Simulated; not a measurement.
# Cs2RbInF6: a trial structure relaxed

Where does Cs2RbInF6 go from the start given, structure listed in a database for this formula (Fm-3m, No. 225)?

Computed with an electronic-structure code (DFT r2SCAN, scalar-relativistic, plane waves, PAW, unless a step's input says otherwise).

## (1) The system as given

The structure is cubic, space group Fm-3m (No. 225). Conventional cell: a = 9.639 Å, b = 9.639 Å, c = 9.639 Å, α = 90.00°, β = 90.00°, γ = 90.00°. Cs (site symmetry -43m) is surrounded by 12 F at 3.42 Å. Rb (site symmetry m-3m) has 6 F at 2.70 Å in its first shell of neighbours. Around In (site symmetry m-3m) lie 6 F at 2.11 Å. F (site symmetry 4mm) is surrounded by 1 In at 2.11 Å and 1 Rb at 2.70 Å.

Structure file:

```cif
data_structure
_symmetry_space_group_name_H-M 'P 1'
_symmetry_Int_Tables_number 1
_cell_length_a 6.8155
_cell_length_b 6.8155
_cell_length_c 6.8155
_cell_angle_alpha 60.000
_cell_angle_beta 60.000
_cell_angle_gamma 60.000
_cell_volume 223.86
loop_
_atom_site_label
_atom_site_type_symbol
_atom_site_fract_x
_atom_site_fract_y
_atom_site_fract_z
_atom_site_occupancy
Cs1 Cs 0.75000 0.75000 0.75000 1
Cs2 Cs 0.25000 0.25000 0.25000 1
Rb1 Rb 0.50000 0.50000 0.50000 1
In1 In 0.00000 0.00000 0.00000 1
F1 F 0.78057 0.21943 0.21943 1
F2 F 0.21943 0.21943 0.78057 1
F3 F 0.21943 0.78057 0.78057 1
F4 F 0.21943 0.78057 0.21943 1
F5 F 0.78057 0.21943 0.78057 1
F6 F 0.78057 0.78057 0.21943 1
```

## (2) Quick check of gap, pressure and forces

Input file input.yaml:

```yaml
crystal:
  lattice:
    - [0.0, 4.819259, 4.819259]
    - [4.819259, 0.0, 4.819259]
    - [4.819259, 4.819259, 0.0]
  atoms:
    - { symbol: Cs, position: [0.75, 0.75, 0.75] }
    - { symbol: Cs, position: [0.25, 0.25, 0.25] }
    - { symbol: Rb, position: [0.5, 0.5, 0.5] }
    - { symbol: In, position: [0.0, 0.0, 0.0] }
    - { symbol: F, position: [0.780571, 0.219429, 0.219429] }
    - { symbol: F, position: [0.219429, 0.219429, 0.780571] }
    - { symbol: F, position: [0.219429, 0.780571, 0.780571] }
    - { symbol: F, position: [0.219429, 0.780571, 0.219429] }
    - { symbol: F, position: [0.780571, 0.219429, 0.780571] }
    - { symbol: F, position: [0.780571, 0.780571, 0.219429] }
basis:
  ecutwfc: 500
kpoints:
  mp_grid: { grid: [4, 4, 4] }
hamiltonian:
  xc: r2scan
scf:
  occupations: { method: gaussian, width: 0.1 }
  lower_state_search: "off"
output:
  forces: true
  stress: true
  eigenvalues: true
```

On the command line:

```
$ dft run input.yaml --threads 1 --pin off --max-ram 2560MiB --backend cpu --events-out ev --progress --plain --runs-dir out
```

The program printed (excerpt; [...] marks lines left out):

```text
Warning: RAYON_NUM_THREADS=1 ignored (pool sized by the plan → 1); use --threads N
[...]
Pseudopotentials: kind: paw
Pseudopotential: Cs, paw, valence charge 9, recommended cutoff 500 eV (meta_gga), Cs.paw
Pseudopotential: Rb, paw, valence charge 9, recommended cutoff 500 eV (meta_gga), Rb.paw
Pseudopotential: In, paw, valence charge 13, recommended cutoff 500 eV (meta_gga), In.paw
Pseudopotential: F, paw, valence charge 7, recommended cutoff 500 eV (meta_gga), F.paw
Functional definition: r2SCAN
[...]
Crystal: 10 atoms, lattice volume = 223.857 Å³
Basis set: ecut = 500 eV, 5769 PW (Γ), exchange–correlation on 200×200×200 points (64 copies of the dense FFT grid, shifted against one another)
[...]
E sigma→0 (E₀):  -25132.661959 eV
Fermi energy:    4.084721 eV
[...]
--- Forces (eV/Å), atoms counted from 1 ---
  atom   1  Cs     0.00000000    -0.00000000     0.00000000
  atom   2  Cs     0.00000000    -0.00000000     0.00000000
  atom   3  Rb     0.00000000     0.00000000     0.00000000
  atom   4  In    -0.00000000     0.00000000    -0.00000000
  atom   5  F     -0.36327274    -0.00000000    -0.00000000
  atom   6  F     -0.00000000    -0.00000000    -0.36327274
  atom   7  F      0.36327274    -0.00000000    -0.00000000
  atom   8  F     -0.00000000    -0.36327274    -0.00000000
[...]
--- Stress (GPa, compression-positive) ---
       -2.362906       0.000000       0.000000
       -0.000000      -2.362906       0.000000
        0.000000       0.000000      -2.362906
  P = ⅓ Tr σ = -2.3629 GPa (-23.629 kbar)
--- Band table (eV; the first three rows and the last of 8) ---
[...]
```

It took 14 s on 1 thread of Arm Neoverse V2, shared host; peak memory 1 GiB.

The probe gives pressure -2.4 GPa, largest force 0.36 eV/Å, gap on this mesh 6.12 eV.

[end of part 1 of 3]
